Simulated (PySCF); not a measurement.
# BF₃H₃P: NMR shifts and core binding energies in gas and solvents

Aim: compute the NMR shifts and core binding energies of BF₃H₃P (`[BH3-][P+](F)(F)F`), and see what a dielectric continuum does where one was used.

Computed with PySCF 2.14.0, with density-fitted response routines of our own, on a single molecule, in the gas phase or a continuum. Atoms are numbered from 0 throughout.

**Measured values to compare with.**

O. Kühl, Phosphorus-31 NMR Spectroscopy, Springer 2008, chapter 6 (publisher's sample) reports: 31P shift of P1 against 85 % H3PO4 (phase not stated) 107 ppm.

Beach, A photoelectron spectroscopic study of bonding in inorganic and organometallic compounds, PhD thesis, LBL 1985 reports, for the gas: B1s binding energy of B0 194.69 eV; F1s binding energy of F2 694.3 eV.

How close the calculation comes is told below.

### 1 Starting geometry

8 atoms, charge 0, multiplicity 1; geometry from: GFN2-xTB. The atoms were then displaced at random by about 0.01 Å, so the start is not that level's minimum.

Bonds of the start (Å): B0–P1 1.90, P1–F2 1.60, P1–F3 1.58, P1–F4 1.58, B0–H5 1.15, B0–H6 1.19, B0–H7 1.20.

### 2 Relaxing the molecule at PBE0-D3(BJ)/def2-TZVP

Job settings and geometry (Å):

```
{"job": {"xc": "PBE0", "basis": "def2-TZVP", "d3": "d3bj", "grid": 2, "shake": 0.01, "kind": "geom"}, "charge": 0, "multiplicity": 1}
B      1.145880    -0.189170     0.029200
P     -0.729300     0.105160    -0.023570
F     -1.683910    -0.711090    -1.009360
F     -1.325120     1.519810    -0.383330
F     -1.637940    -0.127010     1.244510
H      1.245990    -1.297140     0.313510
H      1.530150     0.582760     0.849560
H      1.509380     0.097540    -1.073000
```

Command:

```
$ OMP_NUM_THREADS=2 python probes_run.py task.json out
```

The driver reads the jobs from task.json and runs them one after another.

Log:

```text
step   0  E = -667.33986378  max force = 0.059703
step   1  E = -667.35023019  max force = 0.009029
step   2  E = -667.35062607  max force = 0.002780
step   3  E = -667.35069712  max force = 0.000784
step   4  E = -667.35071961  max force = 0.000841
step   5  E = -667.35072790  max force = 0.000979
step   6  E = -667.35073273  max force = 0.000685
step   7  E = -667.35073558  max force = 0.000415
optimisation converged
```

It took 40 s on 2 threads of Intel Xeon Platinum 8488C, shared host; peak memory 0.78 GiB.

The steps of the relaxation:

```csv
step,energy from step 0 (eV),largest force component (eV/Å)
0,0.0000,3.0701
1,-0.2821,0.4643
2,-0.2929,0.1430
3,-0.2948,0.0403
4,-0.2954,0.0432
5,-0.2956,0.0503
6,-0.2958,0.0352
7,-0.2958,0.0213
```

Close pairs (by a distance rule), those that changed most:

| bond | before (Å) | after (Å) | change (Å) |
| --- | --- | --- | --- |
| B0–P1 | 1.899 | 1.836 | -0.063 |
| B0–H5 | 1.148 | 1.207 | +0.059 |
| P1–F2 | 1.597 | 1.542 | -0.054 |
| P1–F4 | 1.577 | 1.542 | -0.035 |
| P1–F3 | 1.577 | 1.542 | -0.034 |
| B0–H6 | 1.190 | 1.207 | +0.017 |
| B0–H7 | 1.195 | 1.207 | +0.012 |

The end geometry stands in the next job.

```
                         at the end point                value
  point group (found at 0.08 Å tolerance)                  C3v
rotational constants (GHz, main isotopes)  4.575, 3.799, 3.798
                        dipole moment (D)                 1.64
```

### 3 NMR shieldings: PBE0/pcSseg-2

Job settings and geometry (Å):

```
{"job": {"kind": "nmr", "xc": "PBE0", "basis": "pcSseg-2"}, "charge": 0, "multiplicity": 1}
B      1.084697    -0.119069     0.043740
P     -0.738503     0.078429    -0.042170
F     -1.508756    -0.791087    -1.056698
F     -1.291174     1.472146    -0.403592
F     -1.550964    -0.212800     1.235820
H      1.218097    -1.280292     0.345700
H      1.399311     0.672161     0.899775
H      1.441656     0.161143    -1.074808
```

Method: GIAO PBE0/pcSseg-2 NMR shielding, non-relativistic, gas phase.

Log:

```text
coarse grid: 7832 points
cycle   1  E = -667.2245676369  dE =  7.919e-01  |g| = 8.440e-01  |ddm| = 2.053e+00
cycle   2  E = -667.1447966773  dE =  7.977e-02  |g| = 1.135e+00  |ddm| = 1.085e+00
cycle   3  E = -667.3447887505  dE = -2.000e-01  |g| = 8.939e-02  |ddm| = 5.804e-01
cycle   4  E = -667.3465250634  dE = -1.736e-03  |g| = 2.357e-02  |ddm| = 8.750e-02
cycle   5  E = -667.3466646087  dE = -1.395e-04  |g| = 4.961e-03  |ddm| = 2.357e-02
cycle   6  E = -667.3466714890  dE = -6.880e-06  |g| = 7.233e-04  |ddm| = 4.724e-03
final grid: 74064 points
cycle   7  E = -667.3480445026  dE = -5.731e-05  |g| = 4.344e-03  |ddm| = 2.306e-02
cycle   8  E = -667.3480445003  dE =  2.305e-09  |g| = 4.516e-03  |ddm| = 6.538e-03
cycle   9  E = -667.3480487116  dE = -4.211e-06  |g| = 5.170e-04  |ddm| = 3.320e-03
cycle  10  E = -667.3480487474  dE = -3.579e-08  |g| = 2.092e-04  |ddm| = 3.840e-04
cycle  11  E = -667.3480487566  dE = -9.198e-09  |g| = 3.528e-05  |ddm| = 1.660e-04
cycle  12  E = -667.3480487568  dE = -2.785e-10  |g| = 7.905e-06  |ddm| = 3.044e-05
converged SCF energy = -667.3480487568

GIAO shielding tensors (ppm)
atom      isotropic    diamagn.    paramagn.     s11        s22        s33       span
  0 B      156.316     192.394     -36.078    153.974    154.090    160.883      6.909
  1 P      189.141     959.091    -769.950     86.301     86.481    394.640    308.339
  2 F      232.195     467.451    -235.256    136.938    209.471    350.176    213.238
  3 F      232.133     467.461    -235.327    136.939    209.360    350.100    213.161
  4 F      232.253     467.476    -235.224    137.227    209.433    350.097    212.871
  5 H       30.493      28.827       1.666     27.396     29.156     34.927      7.530
  6 H       30.494      28.832       1.662     27.391     29.160     34.931      7.541
  7 H       30.494      28.820       1.674     27.395     29.154     34.934      7.539
```

Run time: 11 s. Hardware: 2 threads of Intel Xeon Platinum 8488C, shared host; peak memory 1.3 GiB.

Shifts follow as δ = σ(reference) − σ, with reference shieldings (ppm) from runs at the same level and on the same kind of geometry: 1H TMS 31.52, 19F CFCl3 174.3, 31P H3PO4 310.8, 11B BF3·OEt2 98.7. The references are single molecules in the gas phase, so shifts against H2O, NH3, PH3, H3PO4 or CFCl3 are not on the usual liquid scales and can be off by tens of ppm. Atoms listed in one row are averaged.

```csv
atoms,environment,σ (ppm),δ (ppm),measured
"H5, H6, H7",hydrogen on a boron bonded to P,30.49,1.03,–
B0,"boron bonded to P, 3 H",156.3,-57.6,–
P1,"phosphorus bonded to B, 3 F",189.1,121.6,107.0
"F2, F3, F4",fluorine bonded to P,232.2,-57.9,–
```

Measured data from: O. Kühl, Phosphorus-31 NMR Spectroscopy, Springer 2008, chapter 6 (publisher's sample), against 85 % H3PO4.

The run also stored atomic charges by several schemes (e):

```csv
atoms,Mulliken,IAO,Hirshfeld,ESP fit
B0,-0.17,-0.77,-0.15,-0.41
P1,1.09,2.01,0.59,0.84
"F2, F3, F4",-0.27,-0.46,-0.09,-0.16
```

Mayer bond orders: B0–P1 0.97, P1–F2 1.04, P1–F3 1.04, P1–F4 1.04.

### 4 Shielding tensors: KT3/pcSseg-2

Same as in step 3 but for these lines:

```diff
@@ -1,2 +1,2 @@
-{"job": {"kind": "nmr", "xc": "PBE0", "basis": "pcSseg-2"}, "charge": 0, "multiplicity": 1}
+{"job": {"kind": "nmr", "xc": "KT3", "basis": "pcSseg-2", "pop": false}, "charge": 0, "multiplicity": 1}
 B      1.084697    -0.119069     0.043740
```

With the program's defaults for keys left out, this is: GIAO KT3/pcSseg-2 NMR shielding, non-relativistic, gas phase.

Log:

```text
coarse grid: 7832 points
cycle   1  E = -674.1022902793  dE =  8.045e-01  |g| = 1.085e+00  |ddm| = 2.074e+00
cycle   2  E = -673.7171467246  dE =  3.851e-01  |g| = 1.909e+00  |ddm| = 1.529e+00
cycle   3  E = -674.2957243710  dE = -5.786e-01  |g| = 1.641e-01  |ddm| = 9.502e-01
cycle   4  E = -674.3027043165  dE = -6.980e-03  |g| = 5.973e-02  |ddm| = 2.194e-01
cycle   5  E = -674.3036667894  dE = -9.625e-04  |g| = 1.683e-02  |ddm| = 6.474e-02
cycle   6  E = -674.3037359335  dE = -6.914e-05  |g| = 3.253e-03  |ddm| = 1.795e-02
cycle   7  E = -674.3037388774  dE = -2.944e-06  |g| = 5.646e-04  |ddm| = 3.725e-03
final grid: 74064 points
cycle   8  E = -674.3131105956  dE = -2.214e-04  |g| = 3.706e-02  |ddm| = 5.560e-02
cycle   9  E = -674.3127137850  dE =  3.968e-04  |g| = 6.305e-02  |ddm| = 3.771e-02
cycle  10  E = -674.3132917082  dE = -5.779e-04  |g| = 3.946e-03  |ddm| = 2.644e-02
cycle  11  E = -674.3132944881  dE = -2.780e-06  |g| = 8.884e-04  |ddm| = 3.591e-03
cycle  12  E = -674.3132947334  dE = -2.453e-07  |g| = 1.138e-04  |ddm| = 9.186e-04
cycle  13  E = -674.3132947346  dE = -1.201e-09  |g| = 8.508e-05  |ddm| = 9.393e-05
cycle  14  E = -674.3132947358  dE = -1.158e-09  |g| = 8.227e-06  |ddm| = 3.884e-05
cycle  15  E = -674.3132947358  dE = -6.366e-12  |g| = 3.432e-06  |ddm| = 9.285e-06
converged SCF energy = -674.3132947358

GIAO shielding tensors (ppm)
atom      isotropic    diamagn.    paramagn.     s11        s22        s33       span
  0 B      154.774     193.120     -38.346    152.410    152.523    159.387      6.977
  1 P      221.202     962.006    -740.805    130.189    130.357    403.058    272.869
  2 F      224.296     469.542    -245.246    129.356    197.396    346.135    216.779
  3 F      224.228     469.553    -245.324    129.344    197.287    346.054    216.709
  4 F      224.357     469.569    -245.211    129.645    197.362    346.065    216.420
  5 H       30.606      29.215       1.391     27.615     29.334     34.869      7.255
  6 H       30.607      29.221       1.385     27.608     29.337     34.875      7.267
  7 H       30.608      29.206       1.402     27.613     29.332     34.877      7.264
```

Run time: 13 s. Hardware: 2 threads of Intel Xeon Platinum 8488C, shared host; peak memory 1.3 GiB.

Key values: δ B0 -56.5, P1 114.1, F2 -78.8, H5 1.02 ppm (means over like atoms).

### 5 Nuclear shieldings: wB97X-D/pcSseg-2

Same as in step 4 but for these lines:

```diff
@@ -1,2 +1,2 @@
-{"job": {"kind": "nmr", "xc": "KT3", "basis": "pcSseg-2", "pop": false}, "charge": 0, "multiplicity": 1}
+{"job": {"kind": "nmr", "xc": "wB97X-D", "basis": "pcSseg-2", "pop": false}, "charge": 0, "multiplicity": 1}
 B      1.084697    -0.119069     0.043740
```

With the program's defaults for keys left out, this is: GIAO wB97X-D/pcSseg-2 NMR shielding, non-relativistic, gas phase.

Log:

```text
coarse grid: 7832 points
cycle   1  E = -667.5737711026  dE =  8.518e-01  |g| = 8.742e-01  |ddm| = 1.991e+00
cycle   2  E = -667.5751618960  dE = -1.391e-03  |g| = 9.564e-01  |ddm| = 9.052e-01
cycle   3  E = -667.6999820158  dE = -1.248e-01  |g| = 7.108e-02  |ddm| = 4.114e-01
cycle   4  E = -667.7008749020  dE = -8.929e-04  |g| = 1.853e-02  |ddm| = 5.576e-02
cycle   5  E = -667.7009536660  dE = -7.876e-05  |g| = 2.202e-03  |ddm| = 1.748e-02
cycle   6  E = -667.7009550413  dE = -1.375e-06  |g| = 5.792e-04  |ddm| = 2.792e-03
final grid: 74064 points
cycle   7  E = -667.7051905582  dE = -1.019e-04  |g| = 1.185e-02  |ddm| = 2.835e-02
cycle   8  E = -667.7051873797  dE =  3.178e-06  |g| = 1.305e-02  |ddm| = 8.524e-03
cycle   9  E = -667.7052085302  dE = -2.115e-05  |g| = 5.337e-04  |ddm| = 4.251e-03
cycle  10  E = -667.7052085787  dE = -4.852e-08  |g| = 1.690e-04  |ddm| = 5.291e-04
cycle  11  E = -667.7052085851  dE = -6.403e-09  |g| = 2.161e-05  |ddm| = 1.850e-04
cycle  12  E = -667.7052085854  dE = -2.278e-10  |g| = 9.524e-06  |ddm| = 4.788e-05
converged SCF energy = -667.7052085854

GIAO shielding tensors (ppm)
atom      isotropic    diamagn.    paramagn.     s11        s22        s33       span
  0 B      155.792     192.087     -36.295    153.295    153.415    160.666      7.370
  1 P      181.251     959.131    -777.879     76.754     76.932    390.068    313.314
  2 F      235.942     467.078    -231.135    141.029    214.799    351.999    210.970
  3 F      235.885     467.085    -231.200    141.033    214.695    351.926    210.893
  4 F      236.002     467.100    -231.098    141.320    214.763    351.924    210.604
  5 H       30.610      28.870       1.740     27.540     29.291     35.000      7.460
  6 H       30.611      28.877       1.734     27.534     29.295     35.004      7.470
  7 H       30.611      28.863       1.748     27.538     29.289     35.007      7.469
```

Wall time 12 s (2 threads of Intel Xeon Platinum 8488C, shared host); peak memory 1.4 GiB.

In short: δ B0 -56.2, P1 125.9, F2 -51.0, H5 1.02 ppm (means over like atoms).

### 6 Nuclear shieldings: B97-2/pcSseg-2

Same as in step 5 but for these lines:

```diff
@@ -1,2 +1,2 @@
-{"job": {"kind": "nmr", "xc": "wB97X-D", "basis": "pcSseg-2", "pop": false}, "charge": 0, "multiplicity": 1}
+{"job": {"kind": "nmr", "xc": "B97-2", "basis": "pcSseg-2", "pop": false}, "charge": 0, "multiplicity": 1}
 B      1.084697    -0.119069     0.043740
```

Level: GIAO B97-2/pcSseg-2 NMR shielding, non-relativistic, gas phase.

Log:

```text
coarse grid: 7832 points
cycle   1  E = -667.5912719754  dE =  7.833e-01  |g| = 8.846e-01  |ddm| = 2.060e+00
cycle   2  E = -667.4859377471  dE =  1.053e-01  |g| = 1.239e+00  |ddm| = 1.113e+00
cycle   3  E = -667.7207438134  dE = -2.348e-01  |g| = 9.239e-02  |ddm| = 6.067e-01
cycle   4  E = -667.7227708996  dE = -2.027e-03  |g| = 2.498e-02  |ddm| = 9.749e-02
cycle   5  E = -667.7229310066  dE = -1.601e-04  |g| = 5.547e-03  |ddm| = 2.510e-02
cycle   6  E = -667.7229392374  dE = -8.231e-06  |g| = 7.163e-04  |ddm| = 5.164e-03
final grid: 74064 points
cycle   7  E = -667.7179321424  dE = -5.981e-05  |g| = 1.320e-02  |ddm| = 2.338e-02
cycle   8  E = -667.7179097371  dE =  2.241e-05  |g| = 1.831e-02  |ddm| = 1.147e-02
cycle   9  E = -667.7179554947  dE = -4.576e-05  |g| = 9.203e-04  |ddm| = 6.922e-03
cycle  10  E = -667.7179556745  dE = -1.798e-07  |g| = 2.199e-04  |ddm| = 9.131e-04
cycle  11  E = -667.7179556892  dE = -1.474e-08  |g| = 4.184e-05  |ddm| = 2.402e-04
cycle  12  E = -667.7179556895  dE = -2.899e-10  |g| = 1.774e-05  |ddm| = 4.096e-05
converged SCF energy = -667.7179556895

GIAO shielding tensors (ppm)
atom      isotropic    diamagn.    paramagn.     s11        s22        s33       span
  0 B      155.664     192.523     -36.858    153.517    153.632    159.844      6.327
  1 P      198.016     959.569    -761.553     97.003     97.184    399.861    302.857
  2 F      237.281     467.876    -230.595    143.786    214.486    353.572    209.786
  3 F      237.226     467.886    -230.660    143.792    214.387    353.500    209.708
  4 F      237.345     467.901    -230.556    144.076    214.461    353.498    209.421
  5 H       30.634      29.039       1.595     27.598     29.336     34.967      7.368
  6 H       30.635      29.045       1.590     27.592     29.340     34.972      7.380
  7 H       30.635      29.031       1.604     27.597     29.334     34.975      7.378
```

Run time: 9.8 s. Hardware: 2 threads of Intel Xeon Platinum 8488C, shared host; peak memory 1.3 GiB.

In short: δ B0 -55.9, P1 119.2, F2 -61.3, H5 1.00 ppm (means over like atoms).

### 7 Shielding tensors: WP04/pcSseg-2 in chloroform

Same as in step 6 but for these lines:

```diff
@@ -1,2 +1,2 @@
-{"job": {"kind": "nmr", "xc": "B97-2", "basis": "pcSseg-2", "pop": false}, "charge": 0, "multiplicity": 1}
+{"job": {"kind": "nmr", "xc": "WP04", "basis": "pcSseg-2", "pop": false, "solvent": "chloroform"}, "charge": 0, "multiplicity": 1}
 B      1.084697    -0.119069     0.043740
```

With the program's defaults for keys left out, this is: GIAO WP04/pcSseg-2 NMR shielding, non-relativistic, IEF-PCM chloroform.

Log:

```text
coarse grid: 7832 points
cycle   1  E = -676.9249865821  dE =  8.010e-01  |g| = 1.312e+00  |ddm| = 2.062e+00
cycle   2  E = -676.5584703861  dE =  3.665e-01  |g| = 2.072e+00  |ddm| = 1.434e+00
cycle   3  E = -677.1758068832  dE = -6.173e-01  |g| = 1.534e-01  |ddm| = 8.911e-01
cycle   4  E = -677.1815484759  dE = -5.742e-03  |g| = 4.840e-02  |ddm| = 1.703e-01
cycle   5  E = -677.1822294595  dE = -6.810e-04  |g| = 9.212e-03  |ddm| = 4.861e-02
cycle   6  E = -677.1822431234  dE = -1.366e-05  |g| = 1.986e-03  |ddm| = 8.467e-03
cycle   7  E = -677.1822439085  dE = -7.850e-07  |g| = 3.215e-04  |ddm| = 1.568e-03
final grid: 74064 points
cycle   8  E = -677.1770471795  dE = -7.725e-05  |g| = 2.934e-03  |ddm| = 2.760e-02
cycle   9  E = -677.1770475952  dE = -4.156e-07  |g| = 2.446e-03  |ddm| = 3.811e-03
cycle  10  E = -677.1770490792  dE = -1.484e-06  |g| = 7.390e-04  |ddm| = 2.260e-03
cycle  11  E = -677.1770491516  dE = -7.234e-08  |g| = 3.094e-04  |ddm| = 3.750e-04
cycle  12  E = -677.1770491666  dE = -1.503e-08  |g| = 3.840e-05  |ddm| = 1.707e-04
cycle  13  E = -677.1770491669  dE = -3.215e-10  |g| = 2.001e-05  |ddm| = 4.201e-05
converged SCF energy = -677.1770491669

GIAO shielding tensors (ppm)
atom      isotropic    diamagn.    paramagn.     s11        s22        s33       span
  0 B      144.985     191.486     -46.501    142.445    142.581    149.930      7.486
  1 P      182.161     961.446    -779.286     80.540     80.707    385.235    304.695
  2 F      245.032     470.878    -225.846    152.033    218.307    364.756    212.723
  3 F      245.005     470.891    -225.886    152.062    218.253    364.699    212.637
  4 F      245.136     470.906    -225.769    152.362    218.335    364.712    212.350
  5 H       31.090      29.787       1.303     28.319     29.986     34.964      6.645
  6 H       31.089      29.792       1.296     28.311     29.986     34.969      6.659
  7 H       31.091      29.777       1.314     28.317     29.983     34.971      6.654
```

Run time: 10 s. Hardware: 2 threads of Intel Xeon Platinum 8488C, shared host; peak memory 1.4 GiB.

In short: δ B0 -50.8, P1 118.5, F2 -66.1, H5 0.78 ppm (means over like atoms).

### 8 NMR shieldings: wB97X-D/pcSseg-2 in chloroform

Same as in step 7 but for these lines:

```diff
@@ -1,2 +1,2 @@
-{"job": {"kind": "nmr", "xc": "WP04", "basis": "pcSseg-2", "pop": false, "solvent": "chloroform"}, "charge": 0, "multiplicity": 1}
+{"job": {"kind": "nmr", "xc": "wB97X-D", "basis": "pcSseg-2", "pop": false, "solvent": "chloroform"}, "charge": 0, "multiplicity": 1}
 B      1.084697    -0.119069     0.043740
```

With the program's defaults for keys left out, this is: GIAO wB97X-D/pcSseg-2 NMR shielding, non-relativistic, IEF-PCM chloroform.

Log:

```text
coarse grid: 7832 points
cycle   1  E = -667.5796993336  dE =  8.461e-01  |g| = 8.665e-01  |ddm| = 1.991e+00
cycle   2  E = -667.5846858097  dE = -4.986e-03  |g| = 9.371e-01  |ddm| = 8.758e-01
cycle   3  E = -667.7030147519  dE = -1.183e-01  |g| = 7.103e-02  |ddm| = 3.940e-01
cycle   4  E = -667.7038947114  dE = -8.800e-04  |g| = 1.712e-02  |ddm| = 5.391e-02
cycle   5  E = -667.7039644762  dE = -6.976e-05  |g| = 2.141e-03  |ddm| = 1.701e-02
cycle   6  E = -667.7039660046  dE = -1.528e-06  |g| = 5.743e-04  |ddm| = 3.154e-03
final grid: 74064 points
cycle   7  E = -667.7082091152  dE = -1.016e-04  |g| = 1.186e-02  |ddm| = 2.820e-02
cycle   8  E = -667.7082062570  dE =  2.858e-06  |g| = 1.301e-02  |ddm| = 8.511e-03
cycle   9  E = -667.7082272126  dE = -2.096e-05  |g| = 5.186e-04  |ddm| = 4.175e-03
cycle  10  E = -667.7082272613  dE = -4.869e-08  |g| = 1.669e-04  |ddm| = 5.515e-04
cycle  11  E = -667.7082272684  dE = -7.140e-09  |g| = 2.340e-05  |ddm| = 2.070e-04
cycle  12  E = -667.7082272688  dE = -3.590e-10  |g| = 9.672e-06  |ddm| = 6.774e-05
converged SCF energy = -667.7082272688

GIAO shielding tensors (ppm)
atom      isotropic    diamagn.    paramagn.     s11        s22        s33       span
  0 B      155.655     192.322     -36.667    153.052    153.172    160.742      7.690
  1 P      182.753     958.939    -776.186     80.825     80.988    386.445    305.619
  2 F      236.755     467.051    -230.296    142.816    214.980    352.471    209.655
  3 F      236.701     467.058    -230.357    142.817    214.885    352.402    209.585
  4 F      236.828     467.076    -230.248    143.121    214.952    352.410    209.289
  5 H       30.728      29.102       1.626     27.702     29.475     35.007      7.305
  6 H       30.727      29.108       1.619     27.694     29.477     35.009      7.315
  7 H       30.728      29.094       1.634     27.700     29.472     35.013      7.313
```

Wall time 13 s (2 threads of Intel Xeon Platinum 8488C, shared host); peak memory 1.4 GiB.

Key values: δ B0 -55.7, P1 121.5, F2 -49.6, H5 0.89 ppm (means over like atoms).

(Part 1 of 2 ends here.)
